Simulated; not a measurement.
**TiHg: how the settings move a relaxation**

How sensitive is a relaxation of TiHg to its settings? A reference run comes first, then one run with altered input.

Method: reference: DFT, PBEsol, PAW with the program's default frozen-core files, scalar-relativistic; relaxation of cell and atoms.

2 further runs of the same task are left out: 2 that didn't finish. Runs told in other sessions of the task aren't counted.

## 1. The starting structure

Symmetry: P4/mmm, No. 123, tetragonal system. The conventional cell has a = 3.009 Å, b = 3.009 Å, c = 4.041 Å, α = 90.00°, β = 90.00°, γ = 90.00°. Ti (site symmetry 4/mmm) has 8 Hg at 2.93 Å and 4 Ti at 3.01 Å in its first shell of neighbours. Around Hg (site symmetry 4/mmm) lie 8 Ti at 2.93 Å and 4 Hg at 3.01 Å.

As a file:

```
Ti Hg
1.0
     3.00900    0.00000    0.00000
     0.00000    3.00900    0.00000
     0.00000    0.00000    4.04100
Ti Hg
1 1
Direct
  0.50000 0.50000 0.50000
  0.00000 0.00000 0.00000
```

## 2. The reference run

input.yaml reads:

```yaml
crystal:
  lattice:
    - [3.009, 0.0, 0.0]
    - [0.0, 3.009, 0.0]
    - [0.0, 0.0, 4.041]
  atoms:
    - { symbol: Ti, position: [0.5, 0.5, 0.5] }
    - { symbol: Hg, position: [0.0, 0.0, 0.0] }
kpoints:
  mp_grid: { grid: [14, 14, 10] }
scf:
  occupations: { method: fermi_dirac, width: 0.1 }
hamiltonian:
  xc: pbesol
  pseudopotentials: { kind: paw }
relax:
  f_tol: 0.002
  max_steps: 80
  cell: {}
output:
  forces: true
  stress: true
  write_density: true
  write_potential: true
  elf: true
  volumetric_format: npy
```

The run is started by

```
$ dft run input.yaml --threads 1 --pin off --max-ram 3072MiB --backend cpu --events-out ev --progress --plain --runs-dir out
```

From the output:

```text
[...]
Basis set: ecut = 420 eV, 709 PW (Γ), exchange–correlation on 48×48×60 points (8 copies of the dense FFT grid, shifted against one another)
[...]
k-points: 216 of 1960
[...]
SCF iter   1: F=—  HF=-16142.227408 eV  |F-HF|=—  |Δ(HF+E_count)|=         —  Δρ=7.99e-3  dr2=2.75e-2  ethr=1.77e-3  ⟨swp⟩=4.1  Hψ=16244  notcnv=0
preconditioner: auto → Kerker (q_TF=auto, 2.668 Å⁻¹)  [metal: Δε(μ)=0.008 eV  Ē_g=7.474 eV  σ=0.100 eV  W_gap=0.02  n_scr=14 (ndim 8)  ℏωp=24.6 eV  f_vac=0.000  D(μ)=2.62/eV (n_scr^D=28)]
SCF iter   2: F=—  HF=-16142.222302 eV  |F-HF|=—  |Δ(HF+E_count)|=   5.11e-3  Δρ=1.88e-3  dr2=1.10e-3  ethr=8.60e-5  ⟨swp⟩=2.1  Hψ=7255  notcnv=0
[...]
relax step   1: F+E_penalty+E_count = -16142.22206660 eV  Δ(F+E_penalty+E_count) = +0.000e0 eV  max|allowed force component| = 2.018e-28 eV/Å  Δτ_max = 0.0000 Å  P = -2.745 GPa  Ω = 36.588 Å³  (7 SCF iters, dr2 threshold 1.00e-7 eV, accepted)
[...]
Basis set: ecut = 420 eV, 657 PW (Γ), exchange–correlation on 48×48×60 points (8 copies of the dense FFT grid, shifted against one another)
[...]
relax step   2: F+E_penalty+E_count = -16142.21362667 eV  Δ(F+E_penalty+E_count) = +8.440e-3 eV  max|allowed force component| = 6.262e-30 eV/Å  Δτ_max = 0.0000 Å  P = +4.664 GPa  Ω = 34.507 Å³  energy of the carried Pulay correction = +4.326e-4 eV  (7 SCF iter
[...]
Basis set: ecut = 420 eV, 681 PW (Γ), exchange–correlation on 48×48×60 points (8 copies of the dense FFT grid, shifted against one another)
[...]
relax step   3: F+E_penalty+E_count = -16142.23038172 eV  Δ(F+E_penalty+E_count) = -8.315e-3 eV  max|allowed force component| = 2.268e-30 eV/Å  Δτ_max = 0.0000 Å  P = -0.158 GPa  Ω = 35.772 Å³  energy of the carried Pulay correction = +1.647e-4 eV  (9 SCF iter
[...]
relax step   4: F+E_penalty+E_count = -16142.23054221 eV  Δ(F+E_penalty+E_count) = -1.605e-4 eV  max|allowed force component| = 6.114e-30 eV/Å  Δτ_max = 0.0000 Å  P = +0.057 GPa  Ω = 35.705 Å³  energy of the carried Pulay correction = +1.772e-4 eV  (5 SCF iter
[...]
relax step   5: F+E_penalty+E_count = -16142.23057183 eV  Δ(F+E_penalty+E_count) = -2.962e-5 eV  max|allowed force component| = 3.944e-31 eV/Å  Δτ_max = 0.0000 Å  P = +0.002 GPa  Ω = 35.718 Å³  energy of the carried Pulay correction = +1.735e-4 eV  (5 SCF iter
Basis set: ecut = 420 eV, 681 PW (Γ), exchange–correlation on 40×40×60 points (8 copies of the dense FFT grid, shifted against one another)
[...]
SCF iter   5: F=—  HF=-16142.230392 eV  |F-HF|=—  |Δ(HF+E_count)|=  4.37e-11  Δρ=3.20e-7  dr2=4.33e-11  ethr=1.00e-12  ⟨swp⟩=1.8  Hψ=4794  notcnv=0
SCF iter   6: F=-16142.230392 eV  HF=-16142.230392 eV  |F-HF|=3.64e-12  |Δ(HF+E_count)|=  1.46e-11  Δρ=1.04e-7  dr2=5.16e-12  ethr=1.00e-12  ⟨swp⟩=5.1  Hψ=17128  notcnv=0
[...]
relax step   6: F+E_penalty+E_count = -16142.23039195 eV  Δ(F+E_penalty+E_count) = +1.799e-4 eV  max|allowed force component| = 3.944e-30 eV/Å  Δτ_max = 0.0000 Å  P = +0.005 GPa  Ω = 35.718 Å³  stress off target by 1.12e-2 GPa  SCF on the basis re-selected at 
[...]
SCF converged after 6 iterations
Free energy (F): -16142.230392 eV
[...]
E sigma→0 (E₀):  -16142.189724 eV
[...]
Fermi energy:    16.940912 eV
[...]
  P = ⅓ Tr σ = 0.0049 GPa (0.049 kbar)
[...]
--- Relaxed structure (5 steps of the walk, 4 accepted, 1 SCFs on fresh bases) ---
[...]
```

Wall time 46 s (1 thread of Arm Neoverse V2, shared host); peak memory 0.44 GiB.

## 3. Changing settings: mp_grid.shift [0.5, 0.5, 0.5]

input.yaml: that of step 2 with these lines changed.

```diff
@@ -9,3 +9,3 @@
 kpoints:
-  mp_grid: { grid: [14, 14, 10] }
+  mp_grid: { grid: [14, 14, 10], shift: [0.5, 0.5, 0.5] }
 scf:
@@ -22,5 +22 @@
   stress: true
-  write_density: true
-  write_potential: true
-  elf: true
-  volumetric_format: npy
```

The run is started by

```
$ dft run input.yaml --threads 1 --pin off --max-ram 3072MiB --backend cpu --events-out ev --progress --plain --runs-dir out
```

Log:

```text
Engine: dft
Pseudopotentials: kind: paw
Pseudopotential: Ti, paw, valence charge 12, recommended cutoff 420 eV (normal), Ti.paw
Pseudopotential: Hg, paw, valence charge 20, recommended cutoff 420 eV (normal), Hg.paw
Functional definition: PBEsol
  exchange = pbesol_x
  correlation = pbesol_c
Crystal: 2 atoms, lattice volume = 36.588 Å³
Basis set: ecut = 420 eV, 709 PW (Γ), exchange–correlation on 48×48×60 points (8 copies of the dense FFT grid, shifted against one another)
Bands: 20, of which v1, the nominal top of the filled ones, is band 16 counted from 1 (15 counted from 0)
Symmetry: 16 space group operations
Space group: P4/mmm (ITA 123), of the structure as read, at distance tolerance 3.3e-5 Å
k-points: 140 of 1960
Non-local potential: Ti, projectors of the file, l = 0: 3, l = 1: 2, l = 2: 3, l = 3: 1
Non-local potential: Hg, projectors of the file, l = 0: 3, l = 1: 2, l = 2: 2, l = 3: 1
PAW form: soft (Blöchl's): semilocal exchange-correlation on the pseudo side does not see the compensation charge
PAW frozen core: Ti, regenerated for the run's functional, and the local potential with it (the file was generated under x = pbe(κ = 0.804, μ = 0.2195149727645171), c = pbe(β = 0.06672455060314922))
PAW frozen core: Hg, regenerated for the run's functional, and the local potential with it (the file was generated under x = pbe(κ = 0.804, μ = 0.2195149727645171), c = pbe(β = 0.06672455060314922))
PAW one-centre angular grid: Ti, 590 points (default); XC on 64 Gauss nodes
PAW one-centre angular grid: Hg, 590 points (default); XC on 64 Gauss nodes
Initial density: superposition of atomic densities (neutral atoms: chi_scale 0, normalization atom), corrected by the library's trained network
Initial wavefunctions: pseudopotential atomic-orbital guess
Functional: x = pbesol(κ = 0.804, μ = 0.12345679012345678), c = pbesol(β = 0.046)
SCF iter   1: F=—  HF=-16142.226536 eV  |F-HF|=—  |Δ(HF+E_count)|=         —  Δρ=7.99e-3  dr2=2.75e-2  ethr=1.77e-3  ⟨swp⟩=4.1  Hψ=10528  notcnv=0
preconditioner: auto → Kerker (q_TF=auto, 2.668 Å⁻¹)  [metal: Δε(μ)=0.014 eV  Ē_g=7.472 eV  σ=0.100 eV  W_gap=0.03  n_scr=14 (ndim 8)  ℏωp=24.6 eV  f_vac=0.000  D(μ)=2.63/eV (n_scr^D=28)]
SCF iter   2: F=—  HF=-16142.221510 eV  |F-HF|=—  |Δ(HF+E_count)|=   5.03e-3  Δρ=1.83e-3  dr2=9.95e-4  ethr=8.58e-5  ⟨swp⟩=2.0  Hψ=4678  notcnv=0
SCF iter   3: F=—  HF=-16142.221341 eV  |F-HF|=—  |Δ(HF+E_count)|=   1.68e-4  Δρ=8.07e-4  dr2=2.11e-4  ethr=3.11e-6  ⟨swp⟩=2.5  Hψ=3896  notcnv=0
SCF iter   4: F=—  HF=-16142.221307 eV  |F-HF|=—  |Δ(HF+E_count)|=   3.46e-5  Δρ=1.55e-4  dr2=1.30e-5  ethr=6.60e-7  ⟨swp⟩=2.0  Hψ=3938  notcnv=0
SCF iter   5: F=—  HF=-16142.221306 eV  |F-HF|=—  |Δ(HF+E_count)|=   1.11e-6  Δρ=4.99e-5  dr2=1.63e-6  ethr=4.06e-8  ⟨swp⟩=2.0  Hψ=3236  notcnv=0
SCF iter   6: F=—  HF=-16142.221305 eV  |F-HF|=—  |Δ(HF+E_count)|=   4.97e-7  Δρ=2.06e-5  dr2=2.22e-7  ethr=5.11e-9  ⟨swp⟩=2.2  Hψ=3762  notcnv=0
SCF iter   7: F=-16142.221305 eV  HF=-16142.221305 eV  |F-HF|=2.14e-9  |Δ(HF+E_count)|=   4.01e-8  Δρ=3.86e-6  dr2=5.20e-9  ethr=3.13e-10  ⟨swp⟩=4.1  Hψ=8790  notcnv=0
SCF 1 converged in 7 iterations: F = -16142.221305 eV  dr2 = 5.20e-9
relax step   1: F+E_penalty+E_count = -16142.22130514 eV  Δ(F+E_penalty+E_count) = +0.000e0 eV  max|allowed force component| = 2.057e-28 eV/Å  Δτ_max = 0.0000 Å  P = -2.725 GPa  Ω = 36.588 Å³  (7 SCF iters, dr2 threshold 1.00e-7 eV, accepted)
Crystal: 2 atoms, lattice volume = 34.523 Å³
Basis set: ecut = 420 eV, 657 PW (Γ), exchange–correlation on 48×48×60 points (8 copies of the dense FFT grid, shifted against one another)
Initial density: handed on by an earlier stage of this run
Initial wavefunctions: those handed on with the density
iter 1 solved again at ethr=2.92e-4 eV; its pass at ethr=3.10e-3 eV (dr2=9.34e-2 eV) is discarded
SCF iter   1: F=—  HF=-16142.233564 eV  |F-HF|=—  |Δ(HF+E_count)|=         —  Δρ=1.06e-2  dr2=9.36e-2  ethr=2.92e-4  ⟨swp⟩=1.0  Hψ=14074  notcnv=0
preconditioner: auto → Kerker (q_TF=auto, 2.694 Å⁻¹)  [metal: Δε(μ)=0.018 eV  Ē_g=7.485 eV  σ=0.100 eV  W_gap=0.04  n_scr=14 (ndim 8)  ℏωp=25.3 eV  f_vac=0.000  D(μ)=2.43/eV (n_scr^D=28)]
SCF iter   2: F=—  HF=-16142.216904 eV  |F-HF|=—  |Δ(HF+E_count)|=   1.67e-2  Δρ=4.05e-3  dr2=1.37e-2  ethr=2.92e-4  ⟨swp⟩=2.0  Hψ=3540  notcnv=0
SCF iter   3: F=—  HF=-16142.213688 eV  |F-HF|=—  |Δ(HF+E_count)|=   3.22e-3  Δρ=1.96e-3  dr2=2.89e-3  ethr=4.29e-5  ⟨swp⟩=2.0  Hψ=4188  notcnv=0
SCF iter   4: F=—  HF=-16142.212932 eV  |F-HF|=—  |Δ(HF+E_count)|=   7.55e-4  Δρ=6.41e-4  dr2=1.80e-4  ethr=9.03e-6  ⟨swp⟩=2.0  Hψ=3497  notcnv=0
SCF iter   5: F=—  HF=-16142.212879 eV  |F-HF|=—  |Δ(HF+E_count)|=   5.29e-5  Δρ=1.74e-4  dr2=1.42e-5  ethr=5.63e-7  ⟨swp⟩=2.4  Hψ=4304  notcnv=0
SCF iter   6: F=—  HF=-16142.212877 eV  |F-HF|=—  |Δ(HF+E_count)|=   2.84e-6  Δρ=4.61e-5  dr2=8.39e-7  ethr=4.45e-8  ⟨swp⟩=2.1  Hψ=3624  notcnv=0
SCF iter   7: F=-16142.212876 eV  HF=-16142.212876 eV  |F-HF|=4.85e-8  |Δ(HF+E_count)|=   1.96e-7  Δρ=1.17e-5  dr2=7.22e-8  ethr=6.25e-10  ⟨swp⟩=4.3  Hψ=9058  notcnv=0
SCF 2 converged in 7 iterations: F = -16142.212876 eV  dr2 = 7.22e-8
relax step   2: F+E_penalty+E_count = -16142.21287632 eV  Δ(F+E_penalty+E_count) = +8.429e-3 eV  max|allowed force component| = 1.341e-29 eV/Å  Δτ_max = 0.0000 Å  P = +4.628 GPa  Ω = 34.523 Å³  energy of the carried Pulay correction = +4.313e-4 eV  (7 SCF iters, dr2 threshold 2.00e-7 eV, rejected (line search))
Crystal: 2 atoms, lattice volume = 35.779 Å³
Basis set: ecut = 420 eV, 681 PW (Γ), exchange–correlation on 48×48×60 points (8 copies of the dense FFT grid, shifted against one another)
iter 1 solved again at ethr=1.17e-4 eV; its pass at ethr=3.10e-3 eV (dr2=3.74e-2 eV) is discarded
SCF iter   1: F=—  HF=-16142.237747 eV  |F-HF|=—  |Δ(HF+E_count)|=         —  Δρ=6.60e-3  dr2=3.80e-2  ethr=1.17e-4  ⟨swp⟩=1.0  Hψ=14180  notcnv=0
preconditioner: auto → Kerker (q_TF=auto, 2.678 Å⁻¹)  [metal: Δε(μ)=0.016 eV  Ē_g=7.656 eV  σ=0.100 eV  W_gap=0.04  n_scr=14 (ndim 8)  ℏωp=24.8 eV  f_vac=0.000  D(μ)=2.59/eV (n_scr^D=28)]
SCF iter   2: F=—  HF=-16142.231005 eV  |F-HF|=—  |Δ(HF+E_count)|=   6.74e-3  Δρ=2.49e-3  dr2=5.28e-3  ethr=1.17e-4  ⟨swp⟩=2.0  Hψ=3565  notcnv=0
SCF iter   3: F=—  HF=-16142.229742 eV  |F-HF|=—  |Δ(HF+E_count)|=   1.26e-3  Δρ=1.23e-3  dr2=1.17e-3  ethr=1.65e-5  ⟨swp⟩=2.4  Hψ=3752  notcnv=0
SCF iter   4: F=—  HF=-16142.229432 eV  |F-HF|=—  |Δ(HF+E_count)|=   3.10e-4  Δρ=3.87e-4  dr2=6.87e-5  ethr=3.66e-6  ⟨swp⟩=2.1  Hψ=3488  notcnv=0
SCF iter   5: F=—  HF=-16142.229409 eV  |F-HF|=—  |Δ(HF+E_count)|=   2.30e-5  Δρ=1.04e-4  dr2=5.47e-6  ethr=2.15e-7  ⟨swp⟩=2.5  Hψ=4584  notcnv=0
SCF iter   6: F=—  HF=-16142.229409 eV  |F-HF|=—  |Δ(HF+E_count)|=   2.36e-7  Δρ=2.98e-5  dr2=3.80e-7  ethr=1.71e-8  ⟨swp⟩=2.1  Hψ=3725  notcnv=0
SCF iter   7: F=—  HF=-16142.229408 eV  |F-HF|=—  |Δ(HF+E_count)|=   9.58e-7  Δρ=7.97e-6  dr2=3.45e-8  ethr=1.19e-9  ⟨swp⟩=2.0  Hψ=3763  notcnv=0
SCF iter   8: F=—  HF=-16142.229408 eV  |F-HF|=—  |Δ(HF+E_count)|=   6.05e-9  Δρ=1.10e-6  dr2=3.37e-10  ethr=1.08e-10  ⟨swp⟩=2.0  Hψ=3910  notcnv=0
SCF iter   9: F=-16142.229408 eV  HF=-16142.229408 eV  |F-HF|=0.00e0  |Δ(HF+E_count)|=  7.28e-12  Δρ=1.74e-7  dr2=7.27e-12  ethr=1.00e-12  ⟨swp⟩=3.8  Hψ=13164  notcnv=0
SCF 3 converged in 9 iterations: F = -16142.229408 eV  dr2 = 7.27e-12
relax step   3: F+E_penalty+E_count = -16142.22940828 eV  Δ(F+E_penalty+E_count) = -8.103e-3 eV  max|allowed force component| = 9.861e-32 eV/Å  Δτ_max = 0.0000 Å  P = -0.156 GPa  Ω = 35.779 Å³  energy of the carried Pulay correction = +1.641e-4 eV  (9 SCF iters, accepted)
Crystal: 2 atoms, lattice volume = 35.713 Å³
iter 1 solved again at ethr=6.84e-7 eV; its pass at ethr=3.10e-3 eV (dr2=2.19e-4 eV) is discarded
SCF iter   1: F=—  HF=-16142.229620 eV  |F-HF|=—  |Δ(HF+E_count)|=         —  Δρ=4.69e-4  dr2=1.74e-4  ethr=6.84e-7  ⟨swp⟩=2.0  Hψ=13833  notcnv=0
preconditioner: auto → Kerker (q_TF=auto, 2.679 Å⁻¹)  [metal: Δε(μ)=0.005 eV  Ē_g=7.511 eV  σ=0.100 eV  W_gap=0.01  n_scr=14 (ndim 8)  ℏωp=24.9 eV  f_vac=0.000  D(μ)=2.56/eV (n_scr^D=28)]
SCF iter   2: F=—  HF=-16142.229588 eV  |F-HF|=—  |Δ(HF+E_count)|=   3.26e-5  Δρ=2.16e-4  dr2=3.95e-5  ethr=5.43e-7  ⟨swp⟩=1.7  Hψ=2932  notcnv=0
SCF iter   3: F=—  HF=-16142.229577 eV  |F-HF|=—  |Δ(HF+E_count)|=   1.08e-5  Δρ=9.65e-5  dr2=1.02e-5  ethr=1.23e-7  ⟨swp⟩=2.0  Hψ=3149  notcnv=0
SCF iter   4: F=—  HF=-16142.229574 eV  |F-HF|=—  |Δ(HF+E_count)|=   2.99e-6  Δρ=4.37e-5  dr2=7.81e-7  ethr=3.19e-8  ⟨swp⟩=2.0  Hψ=3417  notcnv=0
SCF iter   5: F=-16142.229574 eV  HF=-16142.229574 eV  |F-HF|=1.20e-8  |Δ(HF+E_count)|=   2.60e-7  Δρ=1.23e-5  dr2=4.55e-8  ethr=5.60e-10  ⟨swp⟩=4.2  Hψ=9340  notcnv=0
SCF 4 converged in 5 iterations: F = -16142.229574 eV  dr2 = 4.55e-8
relax step   4: F+E_penalty+E_count = -16142.22957361 eV  Δ(F+E_penalty+E_count) = -1.653e-4 eV  max|allowed force component| = 6.114e-30 eV/Å  Δτ_max = 0.0000 Å  P = +0.058 GPa  Ω = 35.713 Å³  energy of the carried Pulay correction = +1.765e-4 eV  (5 SCF iters, dr2 threshold 1.79e-7 eV, accepted)
Crystal: 2 atoms, lattice volume = 35.725 Å³
iter 1 solved again at ethr=1.82e-7 eV; its pass at ethr=3.10e-3 eV (dr2=5.82e-5 eV) is discarded
SCF iter   1: F=—  HF=-16142.229631 eV  |F-HF|=—  |Δ(HF+E_count)|=         —  Δρ=2.56e-4  dr2=2.55e-5  ethr=1.82e-7  ⟨swp⟩=2.0  Hψ=13650  notcnv=0
preconditioner: auto → Kerker (q_TF=auto, 2.679 Å⁻¹)  [metal: Δε(μ)=0.011 eV  Ē_g=7.520 eV  σ=0.100 eV  W_gap=0.03  n_scr=14 (ndim 8)  ℏωp=24.9 eV  f_vac=0.000  D(μ)=2.56/eV (n_scr^D=28)]
SCF iter   2: F=—  HF=-16142.229621 eV  |F-HF|=—  |Δ(HF+E_count)|=   1.02e-5  Δρ=1.33e-4  dr2=9.38e-6  ethr=7.95e-8  ⟨swp⟩=1.4  Hψ=2858  notcnv=0
SCF iter   3: F=—  HF=-16142.229618 eV  |F-HF|=—  |Δ(HF+E_count)|=   2.98e-6  Δρ=4.92e-5  dr2=1.32e-6  ethr=2.93e-8  ⟨swp⟩=2.1  Hψ=3328  notcnv=0
SCF iter   4: F=—  HF=-16142.229618 eV  |F-HF|=—  |Δ(HF+E_count)|=   4.66e-7  Δρ=1.80e-5  dr2=2.30e-7  ethr=4.13e-9  ⟨swp⟩=2.0  Hψ=4288  notcnv=0
SCF iter   5: F=-16142.229618 eV  HF=-16142.229618 eV  |F-HF|=1.84e-9  |Δ(HF+E_count)|=   6.50e-8  Δρ=7.61e-6  dr2=1.38e-8  ethr=2.43e-10  ⟨swp⟩=4.2  Hψ=8903  notcnv=0
SCF 5 converged in 5 iterations: F = -16142.229618 eV  dr2 = 1.38e-8
relax step   5: F+E_penalty+E_count = -16142.22961778 eV  Δ(F+E_penalty+E_count) = -4.418e-5 eV  max|allowed force component| = 3.550e-30 eV/Å  Δτ_max = 0.0000 Å  P = +0.003 GPa  Ω = 35.725 Å³  energy of the carried Pulay correction = +1.726e-4 eV  (5 SCF iters, dr2 threshold 7.79e-8 eV, accepted)
Basis set: ecut = 420 eV, 681 PW (Γ), exchange–correlation on 40×40×60 points (8 copies of the dense FFT grid, shifted against one another)
Initial wavefunctions: pseudopotential atomic-orbital guess (no wavefunctions were taken with the density)
iter 1 solved again at ethr=4.02e-9 eV; its pass at ethr=3.10e-3 eV (dr2=1.29e-6 eV) is discarded
SCF iter   1: F=—  HF=-16142.229438 eV  |F-HF|=—  |Δ(HF+E_count)|=         —  Δρ=5.02e-5  dr2=1.63e-7  ethr=4.02e-9  ⟨swp⟩=3.1  Hψ=18765  notcnv=0
preconditioner: auto → Kerker (q_TF=auto, 2.679 Å⁻¹)  [metal: Δε(μ)=0.011 eV  Ē_g=7.519 eV  σ=0.100 eV  W_gap=0.03  n_scr=14 (ndim 8)  ℏωp=24.9 eV  f_vac=0.000  D(μ)=2.56/eV (n_scr^D=28)]
SCF iter   2: F=—  HF=-16142.229440 eV  |F-HF|=—  |Δ(HF+E_count)|=   1.89e-6  Δρ=2.64e-5  dr2=4.59e-8  ethr=5.09e-10  ⟨swp⟩=2.0  Hψ=4891  notcnv=0
SCF iter   3: F=—  HF=-16142.229440 eV  |F-HF|=—  |Δ(HF+E_count)|=   1.88e-8  Δρ=3.05e-6  dr2=1.84e-9  ethr=1.43e-10  ⟨swp⟩=2.4  Hψ=4619  notcnv=0
SCF iter   4: F=—  HF=-16142.229440 eV  |F-HF|=—  |Δ(HF+E_count)|=  2.18e-11  Δρ=7.13e-7  dr2=3.00e-10  ethr=5.76e-12  ⟨swp⟩=2.4  Hψ=3555  notcnv=0
SCF iter   5: F=—  HF=-16142.229440 eV  |F-HF|=—  |Δ(HF+E_count)|=  5.64e-11  Δρ=3.86e-7  dr2=6.07e-11  ethr=1.00e-12  ⟨swp⟩=2.1  Hψ=3623  notcnv=0
SCF iter   6: F=-16142.229440 eV  HF=-16142.229440 eV  |F-HF|=7.28e-12  |Δ(HF+E_count)|=  1.09e-11  Δρ=1.10e-7  dr2=5.36e-12  ethr=1.00e-12  ⟨swp⟩=5.1  Hψ=11155  notcnv=0
SCF 6 converged in 6 iterations: F = -16142.229440 eV  dr2 = 5.36e-12
relax step   6: F+E_penalty+E_count = -16142.22944031 eV  Δ(F+E_penalty+E_count) = +1.775e-4 eV  max|allowed force component| = 3.155e-30 eV/Å  Δτ_max = 0.0000 Å  P = +0.005 GPa  Ω = 35.725 Å³  stress off target by 1.23e-2 GPa  SCF on the basis re-selected at this cell (its energy is not comparable with the rows above)  (6 SCF iters)
basis re-selected at this cell: Δ(F+E_penalty+E_count) = +1.775e-4 eV, ΔP = +0.003 GPa vs the last step (what re-selecting the basis moved, of the pressure what is left beyond the Pulay correction that the steps carried, after the strain that the cell walked since its last selection, with what the two solves' SCF thresholds leave and, on support functions, any second-order correction that the steps lacked; it is no measure of the basis error at this ecutwfc). The dense FFT grid was sized anew with the basis: this SCF ran on 20×20×30 points, the steps before it on 24×24×30, so part of this shift can come from that change (see relax.cell in the input reference). This SCF's stress stands 1.23e-2 GPa from its target on what of the cell is left free (relax.cell.stress_tol is 5.00e-2 GPa) and its largest allowed force component is 3.16e-30 eV/Å (relax.f_tol is 2.00e-3 eV/Å): within both
SCF converged after 6 iterations
Free energy (F): -16142.229440 eV
Harris-Foulkes:  -16142.229440 eV  (|F-HF|=7.28e-12)
Internal energy: -16142.146670 eV  (E = F + TS)
E sigma→0 (E₀):  -16142.188055 eV
Entropy (-TS):   -0.082770 eV (-41.385 meV/atom)
Fermi energy:    16.938959 eV
--- Per-component energies (eV) ---
  E_band       = -475.540194
  E_kinetic    = 876.930495
  E_local      = -3085.263001  (includes V_loc(G=0)·N_el)
  E_nonlocal   = 82.934535
  E_hartree    = 1323.159779
  E_xc         = -317.624470
  E_vxc        = -385.885845  (∫ρ·V_xc dr)
  E_paw        = -10820.961987  (= ΣΔE_a)
  E_vpaw       = -610.576981  (= ΣTr[D̂ρ^β])
  E_aug_tail   = 0.001018  (compensation charges beyond the density's cutoff)
  E_ewald      = -4201.791075
  E_core_change = 0.468036  (= ΣΔE_core)
  E_smearing   = -0.082770  (= −TS)
  E_closure    = 0.000000  (closes the sum)
  Σ components = -16142.229440   (vs F -16142.229440, Δ=0.00e0)
--- Forces (eV/Å), atoms counted from 1 ---
  atom   1  Ti    -0.00000000    -0.00000000     0.00000000
  atom   2  Hg    -0.00000000     0.00000000     0.00000000
  max |Σ_I F_I| component: 6.41e-30 eV/Å
--- Stress (GPa, compression-positive) ---
        0.001649      -0.000000      -0.000000
       -0.000000       0.001649       0.000000
       -0.000000       0.000000       0.012320
  P = ⅓ Tr σ = 0.0052 GPa (0.052 kbar)
--- Relaxed structure (5 steps of the walk, 4 accepted, 1 SCFs on fresh bases) ---
  F+E_penalty+E_count = -16142.22944031 eV   max|allowed force component| = 3.155e-30 eV/Å   (the final SCF, on the basis selected at the relaxed cell)
  cell:  # Å, volume = 35.7247 Å³
    - [2.9705920694570684, -1.4183224190148594e-33, 2.182033741650001e-33]
    - [-2.1165734560683288e-33, 2.9705920694570684, 2.727543113490114e-35]
    - [2.3443261685734928e-33, 3.663011539253424e-35, 4.048390619811125]
  atoms:
    - { symbol: Ti, position: [0.5, 0.5, 0.5] }
    - { symbol: Hg, position: [-2.1001853207114052e-35, -2.5002206198945298e-36, -4.654271124265429e-37] }
```

It took 28 s on 1 thread of Arm Neoverse V2, shared host; peak memory 0.39 GiB.

Changing the k-point mesh leaves the energy as it was (+0.5 meV/atom).

## 4. Side by side

| run | ending | energy change | pressure (GPa) | gap (eV) | force (eV/Å) | cycles | time |
| --- | --- | --- | --- | --- | --- | --- | --- |
| reference | converged | 0 | 0.0 | 0.00 | 0.00 | 39 | 46 s |
| 1: mp_grid.shift [0.5, 0.5, 0.5] | converged | +0.5 meV/atom | 0.0 | 0.00 | 0.00 | 39 | 28 s |

Times don't compare one to one where runs were asked for different outputs or read a saved state (see the inputs); cycles may leave out searches for a lower state.

**Reading.** Changing the k-point mesh hardly moves the energy: +0.5 meV/atom.
